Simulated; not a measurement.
The system is SrSi3Ni.

```
Sr Ni Si
1.0
    -2.08617    2.08617    4.89080
     2.08617   -2.08617    4.89080
     2.08617    2.08617   -4.89080
Sr Ni Si
1 1 3
Cartesian
  0.0000 0.0000 5.8582
  0.0000 0.0000 2.3943
  0.0000 2.0862 3.4232
  2.0862 0.0000 3.4232
  0.0000 0.0000 0.0205
```

The cell comes from a database or a generator and needn't be the stable form of this composition.

```yaml
Program: an electronic-structure code
Task: relaxation of cell and atoms
Functional: PBEsol
Potentials_or_basis: built-in PAW
Cutoff: "420 eV (not typed: the program's choice for these potentials)"
k_mesh: 7 × 7 × 7
Occupations: fermi-dirac, width 0.05 eV
Spin: collinear spin, ferromagnetic start
Starting_moments: "[0.0, 1.0, 0.0, 0.0, 0.0] μB"
```

At the start: volume 17.03 Å³/atom.

Problem. Where does the relaxation end?

Solution. It ends after 7 steps and the volume is 16.65 Å³/atom (-2.2 %); space group I4mm (No. 107, to 0.05 Å); moment 0.00 μB per cell.

The path:
```tsv
step	energy change (eV)	largest force (eV/Å)	volume (Å³)
1	0.0000	0.2952	85.14
2	-0.0165	0.1442	83.65
3	-0.0184	0.0390	83.17
4	-0.0187	0.0118	83.20
5	-0.0187	0.0134	83.29
6	-0.0187	0.0001	83.26
7	-0.0184	0.0002	83.26
```

Final structure:
```
CELL_PARAMETERS angstrom
-2.06842 2.06842 4.86530
2.06842 -2.06842 4.86530
2.06842 2.06842 -4.86530
ATOMIC_POSITIONS crystal
Sr 0.59776 0.59776 0.00000
Ni 0.24408 0.24408 0.00000
Si 0.84933 0.34933 0.50000
Si 0.34933 0.84933 0.50000
Si 0.00520 0.00520 0.00000
```

Caveat: the plane-wave basis is chosen anew once the cell has moved, so the energies of steps on either side of that aren't comparable; the PAW data sets come from PBE, with cores solved anew for the run's functional, which leaves a small shift of forces and pressure; the starting moments weren't kept.

Time and hardware: the PBEsol cell relaxation behind this (5 atoms in its input) took 80 s of wall time on 2 threads of Arm Neoverse V2, with a peak memory of 0.47 GiB. The command was `dft run input.yaml --threads 2 --pin off --max-ram 5632MiB --backend cpu --events-out ev --progress --plain --runs-dir out`. The host was shared, and the program was a development build.
